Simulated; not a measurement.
# AgS: from a guess to a relaxed structure, part 4 of 4

The task: take a trial cell of AgS to zero force and stress.

DFT PBE, scalar-relativistic, plane waves, PAW. The steps go on from the part before.

### 7 Relaxing again on a mesh for the new cell

input.yaml reads:

```yaml
crystal:
  lattice:
    - [1.7978470511, -6.4521179015, 0.0]
    - [1.7978470511, 6.4521179015, 0.0]
    - [0.0, 0.0, 3.6093382801]
  atoms:
    - { symbol: Ag, position: [0.3487922998, 0.6512077002, 0.25] }
    - { symbol: Ag, position: [0.6512077002, 0.3487922998, 0.75] }
    - { symbol: S, position: [0.135322276, 0.864677724, 0.25] }
    - { symbol: S, position: [0.864677724, 0.135322276, 0.75] }
basis:
  ecutwfc: 420
kpoints:
  mp_grid: { grid: [14, 14, 14] }
hamiltonian:
  xc: pbe
scf:
  occupations: { method: gaussian, width: 0.1 }
output:
  forces: true
  stress: true
  eigenvalues: true
relax:
  adjacent_minimum: "off"
  f_tol: 0.01
  max_steps: 80
  cell: { stress_tol: 0.05 }
```

Launch:

```bash
$ dft run input.yaml --threads 1 --pin off --max-ram 2048MiB --backend cpu --events-out ev --progress --plain --runs-dir out
```

Standard output:

```text
Warning: RAYON_NUM_THREADS=1 ignored (pool sized by the plan → 1); use --threads N
Engine: dft, aarch64-unknown-linux-gnu
Pseudopotentials: kind: paw
Pseudopotential: Ag, paw, valence charge 19, recommended cutoff 420 eV (normal), Ag.paw
Pseudopotential: S, paw, valence charge 6, recommended cutoff 420 eV (normal), S.paw
Functional definition: PBE
  parameter kappa = 0.804
  parameter beta = 0.06672455060314922
  exchange = pbe_x(kappa = kappa, mu = beta*pi^2/3)
  correlation = pbe_c(beta = beta)
Crystal: 4 atoms, lattice volume = 83.736 Å³
Basis set: ecut = 420 eV, 1643 PW (Γ), exchange–correlation on 90×90×50 points (8 copies of the dense FFT grid, shifted against one another)
Bands: 30, of which v1, the nominal top of the filled ones, is band 25 counted from 1 (24 counted from 0)
Symmetry: 8 space group operations
Space group: Cmcm (ITA 63), of the structure as read, at distance tolerance 4.4e-5 Å
k-points: 456 of 2744
Non-local potential: Ag, projectors of the file, l = 0: 3, l = 1: 2, l = 2: 2, l = 3: 1
Non-local potential: S, projectors of the file, l = 0: 2, l = 1: 2, l = 2: 2
PAW form: soft (Blöchl's): semilocal exchange-correlation on the pseudo side does not see the compensation charge
PAW one-centre angular grid: Ag, 590 points (default); XC on 64 Gauss nodes
PAW one-centre angular grid: S, 110 points (default); XC on 64 Gauss nodes
Initial density: superposition of atomic densities (neutral atoms: chi_scale 0, normalization atom), corrected by the library's trained network
Initial wavefunctions: pseudopotential atomic-orbital guess
Functional: x = pbe(κ = 0.804, μ = 0.2195149727645171), c = pbe(β = 0.06672455060314922)
SCF iter   1: F=—  HF=-16984.503513 eV  |F-HF|=—  |Δ(HF+E_count)|=         —  Δρ=5.03e-3  dr2=1.90e-2  ethr=1.77e-3  ⟨swp⟩=5.4  Hψ=53094  notcnv=0
preconditioner: auto → LDOS  [metal: Δε(μ)=0.001 eV  Ē_g=8.948 eV  σ=0.100 eV  W_gap=0.01  n_scr=18 (ndim 8)  ℏωp=23.7 eV  f_vac=0.069  D(μ)=3.81/eV (n_scr^D=38)  β→1.0]
SCF iter   2: F=—  HF=-16984.501013 eV  |F-HF|=—  |Δ(HF+E_count)|=   2.50e-3  Δρ=2.38e-3  dr2=5.37e-3  ethr=3.79e-5  ⟨swp⟩=2.4  Hψ=25385  notcnv=0
SCF iter   3: F=—  HF=-16984.499900 eV  |F-HF|=—  |Δ(HF+E_count)|=   1.11e-3  Δρ=1.10e-3  dr2=1.60e-3  ethr=1.07e-5  ⟨swp⟩=2.3  Hψ=21953  notcnv=0
SCF iter   4: F=—  HF=-16984.499715 eV  |F-HF|=—  |Δ(HF+E_count)|=   1.85e-4  Δρ=8.51e-4  dr2=9.12e-4  ethr=3.20e-6  ⟨swp⟩=2.0  Hψ=20209  notcnv=0
SCF iter   5: F=—  HF=-16984.499514 eV  |F-HF|=—  |Δ(HF+E_count)|=   2.01e-4  Δρ=1.80e-4  dr2=3.24e-5  ethr=1.82e-6  ⟨swp⟩=2.0  Hψ=18310  notcnv=0
SCF iter   6: F=—  HF=-16984.499544 eV  |F-HF|=—  |Δ(HF+E_count)|=   3.01e-5  Δρ=2.64e-5  dr2=7.90e-7  ethr=6.48e-8  ⟨swp⟩=2.0  Hψ=19904  notcnv=0
SCF iter   7: F=-16984.499544 eV  HF=-16984.499544 eV  |F-HF|=5.06e-8  |Δ(HF+E_count)|=   1.39e-7  Δρ=8.69e-6  dr2=3.55e-8  ethr=2.00e-10  ⟨swp⟩=4.2  Hψ=57199  notcnv=0
SCF 1 converged in 7 iterations: F = -16984.499544 eV  dr2 = 3.55e-8
relax step   1: F+E_penalty+E_count = -16984.49954396 eV  Δ(F+E_penalty+E_count) = +0.000e0 eV  max|allowed force component| = 3.863e-3 eV/Å  Δτ_max = 0.0000 Å  P = +0.023 GPa  Ω = 83.736 Å³  (7 SCF iters, dr2 threshold 1.00e-7 eV, accepted)
Crystal: 4 atoms, lattice volume = 83.649 Å³
Basis set: ecut = 420 eV, 1635 PW (Γ), exchange–correlation on 90×90×50 points (8 copies of the dense FFT grid, shifted against one another)
Initial density: handed on by an earlier stage of this run
Initial wavefunctions: those handed on with the density
iter 1 solved again at ethr=3.64e-8 eV; its pass at ethr=3.10e-3 eV (dr2=1.82e-5 eV) is discarded
SCF iter   1: F=—  HF=-16984.499576 eV  |F-HF|=—  |Δ(HF+E_count)|=         —  Δρ=1.91e-4  dr2=9.38e-6  ethr=3.64e-8  ⟨swp⟩=3.0  Hψ=64398  notcnv=0
preconditioner: auto → LDOS  [metal: Δε(μ)=0.004 eV  Ē_g=8.929 eV  σ=0.100 eV  W_gap=0.02  n_scr=18 (ndim 8)  ℏωp=23.7 eV  f_vac=0.064  D(μ)=3.94/eV (n_scr^D=38)  β→1.0]
SCF iter   2: F=—  HF=-16984.499621 eV  |F-HF|=—  |Δ(HF+E_count)|=   4.48e-5  Δρ=7.57e-5  dr2=5.09e-6  ethr=1.88e-8  ⟨swp⟩=2.0  Hψ=24198  notcnv=0
SCF iter   3: F=—  HF=-16984.499618 eV  |F-HF|=—  |Δ(HF+E_count)|=   2.79e-6  Δρ=2.44e-5  dr2=8.13e-7  ethr=1.02e-8  ⟨swp⟩=2.0  Hψ=20559  notcnv=0
SCF iter   4: F=—  HF=-16984.499618 eV  |F-HF|=—  |Δ(HF+E_count)|=   9.42e-8  Δρ=1.06e-5  dr2=1.28e-7  ethr=1.63e-9  ⟨swp⟩=2.0  Hψ=19358  notcnv=0
SCF iter   5: F=—  HF=-16984.499618 eV  |F-HF|=—  |Δ(HF+E_count)|=   1.97e-8  Δρ=4.78e-6  dr2=3.37e-8  ethr=2.56e-10  ⟨swp⟩=2.9  Hψ=21411  notcnv=0
SCF iter   6: F=-16984.499618 eV  HF=-16984.499618 eV  |F-HF|=2.20e-9  |Δ(HF+E_count)|=   6.94e-9  Δρ=1.56e-6  dr2=2.78e-9  ethr=1.82e-11  ⟨swp⟩=4.1  Hψ=46052  notcnv=0
SCF 2 converged in 6 iterations: F = -16984.499618 eV  dr2 = 2.78e-9
relax step   2: F+E_penalty+E_count = -16984.49961804 eV  Δ(F+E_penalty+E_count) = -7.408e-5 eV  max|allowed force component| = 3.039e-3 eV/Å  Δτ_max = 0.0032 Å  P = -0.014 GPa  Ω = 83.649 Å³  energy of the carried Pulay correction = +1.512e-5 eV  (6 SCF iters, dr2 threshold 9.10e-9 eV, accepted)
Crystal: 4 atoms, lattice volume = 83.289 Å³
Basis set: ecut = 420 eV, 1631 PW (Γ), exchange–correlation on 90×90×50 points (8 copies of the dense FFT grid, shifted against one another)
iter 1 solved again at ethr=3.60e-7 eV; its pass at ethr=3.10e-3 eV (dr2=1.80e-4 eV) is discarded
SCF iter   1: F=—  HF=-16984.499746 eV  |F-HF|=—  |Δ(HF+E_count)|=         —  Δρ=5.78e-4  dr2=7.74e-5  ethr=3.60e-7  ⟨swp⟩=3.0  Hψ=66018  notcnv=0
preconditioner: auto → LDOS  [metal: Δε(μ)=0.001 eV  Ē_g=8.926 eV  σ=0.100 eV  W_gap=0.01  n_scr=18 (ndim 8)  ℏωp=23.7 eV  f_vac=0.056  D(μ)=3.91/eV (n_scr^D=38)  β→1.0]
SCF iter   2: F=—  HF=-16984.499804 eV  |F-HF|=—  |Δ(HF+E_count)|=   5.74e-5  Δρ=2.31e-4  dr2=4.37e-5  ethr=1.55e-7  ⟨swp⟩=2.0  Hψ=24542  notcnv=0
SCF iter   3: F=—  HF=-16984.499790 eV  |F-HF|=—  |Δ(HF+E_count)|=   1.34e-5  Δρ=5.95e-5  dr2=4.36e-6  ethr=8.74e-8  ⟨swp⟩=2.0  Hψ=20718  notcnv=0
SCF iter   4: F=—  HF=-16984.499790 eV  |F-HF|=—  |Δ(HF+E_count)|=   8.86e-8  Δρ=1.71e-5  dr2=3.29e-7  ethr=8.71e-9  ⟨swp⟩=2.0  Hψ=20544  notcnv=0
SCF iter   5: F=—  HF=-16984.499790 eV  |F-HF|=—  |Δ(HF+E_count)|=   1.94e-8  Δρ=8.29e-6  dr2=8.10e-8  ethr=6.58e-10  ⟨swp⟩=2.2  Hψ=20082  notcnv=0
SCF iter   6: F=—  HF=-16984.499790 eV  |F-HF|=—  |Δ(HF+E_count)|=   2.75e-9  Δρ=3.62e-6  dr2=1.59e-8  ethr=1.62e-10  ⟨swp⟩=2.3  Hψ=18173  notcnv=0
SCF iter   7: F=-16984.499790 eV  HF=-16984.499790 eV  |F-HF|=5.31e-10  |Δ(HF+E_count)|=   3.50e-9  Δρ=7.76e-7  dr2=9.62e-10  ethr=1.72e-11  ⟨swp⟩=4.0  Hψ=45411  notcnv=0
SCF 3 converged in 7 iterations: F = -16984.499790 eV  dr2 = 9.62e-10
relax step   3: F+E_penalty+E_count = -16984.49979019 eV  Δ(F+E_penalty+E_count) = -1.722e-4 eV  max|allowed force component| = 5.381e-3 eV/Å  Δτ_max = 0.0097 Å  P = -0.031 GPa  Ω = 83.289 Å³  energy of the carried Pulay correction = +8.150e-5 eV  (7 SCF iters, dr2 threshold 8.58e-9 eV, accepted)
Crystal: 4 atoms, lattice volume = 83.153 Å³
Basis set: ecut = 420 eV, 1627 PW (Γ), exchange–correlation on 90×90×50 points (8 copies of the dense FFT grid, shifted against one another)
iter 1 solved again at ethr=8.54e-8 eV; its pass at ethr=3.10e-3 eV (dr2=4.27e-5 eV) is discarded
SCF iter   1: F=—  HF=-16984.499796 eV  |F-HF|=—  |Δ(HF+E_count)|=         —  Δρ=2.92e-4  dr2=2.27e-5  ethr=8.54e-8  ⟨swp⟩=2.7  Hψ=63347  notcnv=0
preconditioner: auto → LDOS  [metal: Δε(μ)=0.001 eV  Ē_g=8.931 eV  σ=0.100 eV  W_gap=0.00  n_scr=18 (ndim 8)  ℏωp=23.7 eV  f_vac=0.053  D(μ)=3.87/eV (n_scr^D=38)  β→1.0]
SCF iter   2: F=—  HF=-16984.499847 eV  |F-HF|=—  |Δ(HF+E_count)|=   5.11e-5  Δρ=1.12e-4  dr2=6.71e-6  ethr=4.54e-8  ⟨swp⟩=2.0  Hψ=24204  notcnv=0
SCF iter   3: F=—  HF=-16984.499845 eV  |F-HF|=—  |Δ(HF+E_count)|=   1.68e-6  Δρ=2.50e-5  dr2=6.42e-7  ethr=1.34e-8  ⟨swp⟩=2.0  Hψ=24140  notcnv=0
SCF iter   4: F=—  HF=-16984.499844 eV  |F-HF|=—  |Δ(HF+E_count)|=   1.70e-6  Δρ=7.29e-6  dr2=1.04e-7  ethr=1.28e-9  ⟨swp⟩=2.0  Hψ=20568  notcnv=0
SCF iter   5: F=—  HF=-16984.499844 eV  |F-HF|=—  |Δ(HF+E_count)|=   1.61e-8  Δρ=3.21e-6  dr2=1.16e-8  ethr=2.08e-10  ⟨swp⟩=2.0  Hψ=19645  notcnv=0
SCF iter   6: F=—  HF=-16984.499844 eV  |F-HF|=—  |Δ(HF+E_count)|=   1.10e-9  Δρ=1.59e-6  dr2=2.96e-9  ethr=2.31e-11  ⟨swp⟩=2.2  Hψ=20015  notcnv=0
SCF iter   7: F=—  HF=-16984.499844 eV  |F-HF|=—  |Δ(HF+E_count)|=  5.35e-10  Δρ=4.32e-7  dr2=2.98e-10  ethr=5.91e-12  ⟨swp⟩=2.2  Hψ=19525  notcnv=0
SCF iter   8: F=-16984.499844 eV  HF=-16984.499844 eV  |F-HF|=2.91e-11  |Δ(HF+E_count)|=  4.73e-11  Δρ=2.15e-7  dr2=3.67e-11  ethr=1.00e-12  ⟨swp⟩=3.0  Hψ=50728  notcnv=0
SCF 4 converged in 8 iterations: F = -16984.499844 eV  dr2 = 3.67e-11
relax step   4: F+E_penalty+E_count = -16984.49984352 eV  Δ(F+E_penalty+E_count) = -5.332e-5 eV  max|allowed force component| = 2.705e-3 eV/Å  Δτ_max = 0.0044 Å  P = -0.009 GPa  Ω = 83.153 Å³  energy of the carried Pulay correction = +1.064e-4 eV  (8 SCF iters, accepted)
Initial wavefunctions: pseudopotential atomic-orbital guess (no wavefunctions were taken with the density)
iter 1 solved again at ethr=8.46e-8 eV; its pass at ethr=3.10e-3 eV (dr2=4.23e-5 eV) is discarded
SCF iter   1: F=—  HF=-16984.499683 eV  |F-HF|=—  |Δ(HF+E_count)|=         —  Δρ=1.77e-5  dr2=4.58e-8  ethr=8.46e-8  ⟨swp⟩=3.0  Hψ=86910  notcnv=0
preconditioner: auto → LDOS  [metal: Δε(μ)=0.002 eV  Ē_g=8.929 eV  σ=0.100 eV  W_gap=0.01  n_scr=18 (ndim 8)  ℏωp=23.7 eV  f_vac=0.053  D(μ)=3.87/eV (n_scr^D=38)  β→1.0]
SCF iter   2: F=—  HF=-16984.499733 eV  |F-HF|=—  |Δ(HF+E_count)|=   5.03e-5  Δρ=7.26e-6  dr2=2.82e-8  ethr=9.17e-11  ⟨swp⟩=2.1  Hψ=25291  notcnv=0
SCF iter   3: F=—  HF=-16984.499733 eV  |F-HF|=—  |Δ(HF+E_count)|=   8.85e-9  Δρ=1.18e-6  dr2=1.02e-9  ethr=5.64e-11  ⟨swp⟩=2.0  Hψ=23585  notcnv=0
SCF iter   4: F=—  HF=-16984.499733 eV  |F-HF|=—  |Δ(HF+E_count)|=  4.29e-10  Δρ=6.58e-7  dr2=4.49e-10  ethr=2.04e-12  ⟨swp⟩=2.0  Hψ=20656  notcnv=0
SCF iter   5: F=—  HF=-16984.499733 eV  |F-HF|=—  |Δ(HF+E_count)|=  5.46e-11  Δρ=4.51e-7  dr2=1.90e-10  ethr=1.00e-12  ⟨swp⟩=2.0  Hψ=19698  notcnv=0
SCF iter   6: F=-16984.499733 eV  HF=-16984.499733 eV  |F-HF|=2.55e-11  |Δ(HF+E_count)|=  3.27e-11  Δρ=1.31e-7  dr2=2.32e-11  ethr=1.00e-12  ⟨swp⟩=2.8  Hψ=48240  notcnv=0
SCF 5 converged in 6 iterations: F = -16984.499733 eV  dr2 = 2.32e-11
relax step   5: F+E_penalty+E_count = -16984.49973306 eV  Δ(F+E_penalty+E_count) = +1.105e-4 eV  max|allowed force component| = 2.683e-3 eV/Å  Δτ_max = 0.0000 Å  P = -0.008 GPa  Ω = 83.153 Å³  stress off target by 1.82e-2 GPa  SCF on the basis re-selected at this cell (its energy is not comparable with the rows above)  (6 SCF iters)
basis re-selected at this cell: Δ(F+E_penalty+E_count) = +1.105e-4 eV, ΔP = +0.001 GPa vs the last step (what re-selecting the basis moved, of the pressure what is left beyond the Pulay correction that the steps carried, after the strain that the cell walked since its last selection, with what the two solves' SCF thresholds leave and, on support functions, any second-order correction that the steps lacked; it is no measure of the basis error at this ecutwfc). This SCF's stress stands 1.82e-2 GPa from its target on what of the cell is left free (relax.cell.stress_tol is 5.00e-2 GPa) and its largest allowed force component is 2.68e-3 eV/Å (relax.f_tol is 1.00e-2 eV/Å): within both
SCF converged after 6 iterations
Free energy (F): -16984.499733 eV
Harris-Foulkes:  -16984.499733 eV  (|F-HF|=2.55e-11)
Internal energy: -16984.480361 eV  (E = F + TS)
E sigma→0 (E₀):  -16984.490047 eV
Entropy (-TS):   -0.019372 eV (-4.843 meV/atom)
Fermi energy:    8.888387 eV
--- Per-component energies (eV) ---
  E_band       = -725.488538
  E_kinetic    = 1262.912088
  E_local      = -6732.843543  (includes V_loc(G=0)·N_el)
  E_nonlocal   = 219.457173
  E_hartree    = 2999.200861
  E_xc         = -560.733686
  E_vxc        = -640.377429  (∫ρ·V_xc dr)
  E_paw        = -9004.906312  (= ΣΔE_a)
  E_vpaw       = -833.039577  (= ΣTr[D̂ρ^β])
  E_aug_tail   = 0.000625  (compensation charges beyond the density's cutoff)
  E_ewald      = -5167.567567
  E_smearing   = -0.019372  (= −TS)
  E_closure    = 0.000000  (closes the sum)
  Σ components = -16984.499733   (vs F -16984.499733, Δ=0.00e0)
--- Forces (eV/Å), atoms counted from 1 ---
  atom   1  Ag     0.00000000     0.00171872     0.00000000
  atom   2  Ag     0.00000000    -0.00171872     0.00000000
  atom   3  S     -0.00000000    -0.00268343    -0.00000000
  atom   4  S      0.00000000     0.00268343     0.00000000
  max |Σ_I F_I| component: 8.67e-19 eV/Å
--- Stress (GPa, compression-positive) ---
       -0.004514       0.000000      -0.000000
        0.000000      -0.018159       0.000000
       -0.000000       0.000000      -0.000589
  P = ⅓ Tr σ = -0.0078 GPa (-0.078 kbar)
--- Band table (eV; the first three rows and the last of 456) ---
  k-point 0: bands = ["-82.4053", "-82.4050", "-45.9423", "-45.9414", "-45.9404", "-45.9396", "-45.7825", "-45.7779", "-4.2157", "-3.5927", "4.4806", "4.7038", "4.7628", "4.9338", "5.0591", "5.2346", "5.2912", "5.4267", "5.4650", "5.4698", "5.5407", "7.1192", "7.3203", "7.8858", "7.9506", "8.7263", "11.1108", "12.1461", "16.8634", "17.2890"]
  k-point 1: bands = ["-82.4053", "-82.4050", "-45.9425", "-45.9414", "-45.9407", "-45.9396", "-45.7825", "-45.7779", "-4.1803", "-3.5666", "4.4631", "4.6931", "4.7164", "4.8132", "4.9266", "5.1613", "5.2948", "5.3101", "5.4955", "5.5060", "5.7457", "6.9396", "7.5054", "7.7441", "8.0239", "8.8009", "11.3896", "12.3637", "16.8500", "17.2531"]
  k-point 2: bands = ["-82.4053", "-82.4050", "-45.9432", "-45.9415", "-45.9413", "-45.9396", "-45.7822", "-45.7781", "-4.0772", "-3.4926", "4.3727", "4.5569", "4.5664", "4.6441", "4.6464", "5.0165", "5.2118", "5.3391", "5.4917", "5.5617", "6.0555", "6.6306", "7.3270", "7.9687", "8.3947", "8.9067", "12.0284", "12.9238", "16.7771", "17.0817"]
  k-point 455: bands = ["-82.4050", "-82.4050", "-45.9466", "-45.9466", "-45.9401", "-45.9401", "-45.7799", "-45.7799", "-3.1603", "-3.1603", "2.9353", "2.9353", "3.6962", "3.6962", "4.3309", "4.3309", "5.5252", "5.5252", "5.5709", "5.5709", "6.4612", "6.4612", "8.8970", "8.8970", "10.5006", "10.5006", "13.0803", "13.0803", "15.4762", "15.4762"]
--- Relaxed structure (4 steps of the walk, 4 accepted, 1 SCFs on fresh bases) ---
  F+E_penalty+E_count = -16984.49973306 eV   max|allowed force component| = 2.683e-3 eV/Å   (the final SCF, on the basis selected at the relaxed cell)
  cell:  # Å, volume = 83.1529 Å³
    - [1.7984359112520873, -6.394976518065562, 8.464824930497899e-33]
    - [1.7984359112520873, 6.394976518065562, -4.0327164532817505e-33]
    - [4.448926503115025e-33, -3.495585109590376e-33, 3.615042394057214]
  atoms:
    - { symbol: Ag, position: [0.350130274362815, 0.6498697256371848, 0.25] }
    - { symbol: Ag, position: [0.6498697256371848, 0.350130274362815, 0.7499999999999999] }
    - { symbol: S, position: [0.13492611429361984, 0.86507388570638, 0.25] }
    - { symbol: S, position: [0.86507388570638, 0.13492611429361984, 0.7499999999999999] }
```

Wall time 4.1 min (1 thread of Arm Neoverse V2, shared host); peak memory 0.99 GiB.

Relaxation path:

| step | E - E(step 1) (eV/cell) | largest force component (eV/Å) | pressure (GPa) | volume (Å³) |
| --- | --- | --- | --- | --- |
| 1 | 0.0000 | 0.0039 | 0.02 | 83.74 |
| 2 | -0.0001 | 0.0030 | -0.01 | 83.65 |
| 3 | -0.0002 | 0.0054 | -0.03 | 83.29 |
| 4 | -0.0003 | 0.0027 | -0.01 | 83.15 |
| 5 | -0.0002 | 0.0027 | -0.01 | 83.15 |

Step 1 is the start. Step 5 repeats the geometry before it on a plane-wave basis chosen anew for that cell, so its energy need not be comparable with the rows above.

Lengths and angles in the start's conventional setting:

|  | before | after | change |
| --- | --- | --- | --- |
| a (Å) | 3.596 | 3.597 | 0.0 % |
| b (Å) | 12.904 | 12.790 | -0.9 % |
| c (Å) | 3.609 | 3.615 | +0.2 % |
| volume (Å³/atom) | 20.93 | 20.79 | -0.7 % |
| shortest distance (Å) | 2.556 | 2.557 | +0.1 % |
| space group (0.01 Å) | Cmcm | Cmcm | same |

Forces and stress were held to the start's 8 operations: a distortion of lower symmetry was not tested.

### 8 Outcome

This closing draws on all 4 parts. Changes of volume or cell count from the first structure of part 1.

| quantity | value |
| --- | --- |
| symmetry at the end (tolerance 0.05 Å) | space group Cmcm (No. 63) |
| conventional cell | a = 3.597 Å, b = 12.790 Å, c = 3.615 Å, α = 90.00°, β = 90.00°, γ = 90.00° |
| volume | 20.79 Å³/atom |
| energy over the elements | +0.18 eV/atom |
| gap on the mesh | none (metal) |

The space group Cmcm (No. 63) is kept, and the volume per atom shrinks by 19.1 % from the first guess. With a positive formation energy it can't be a ground state. No finished test with a distortion of lower symmetry is shown, so the end may be a saddle point.
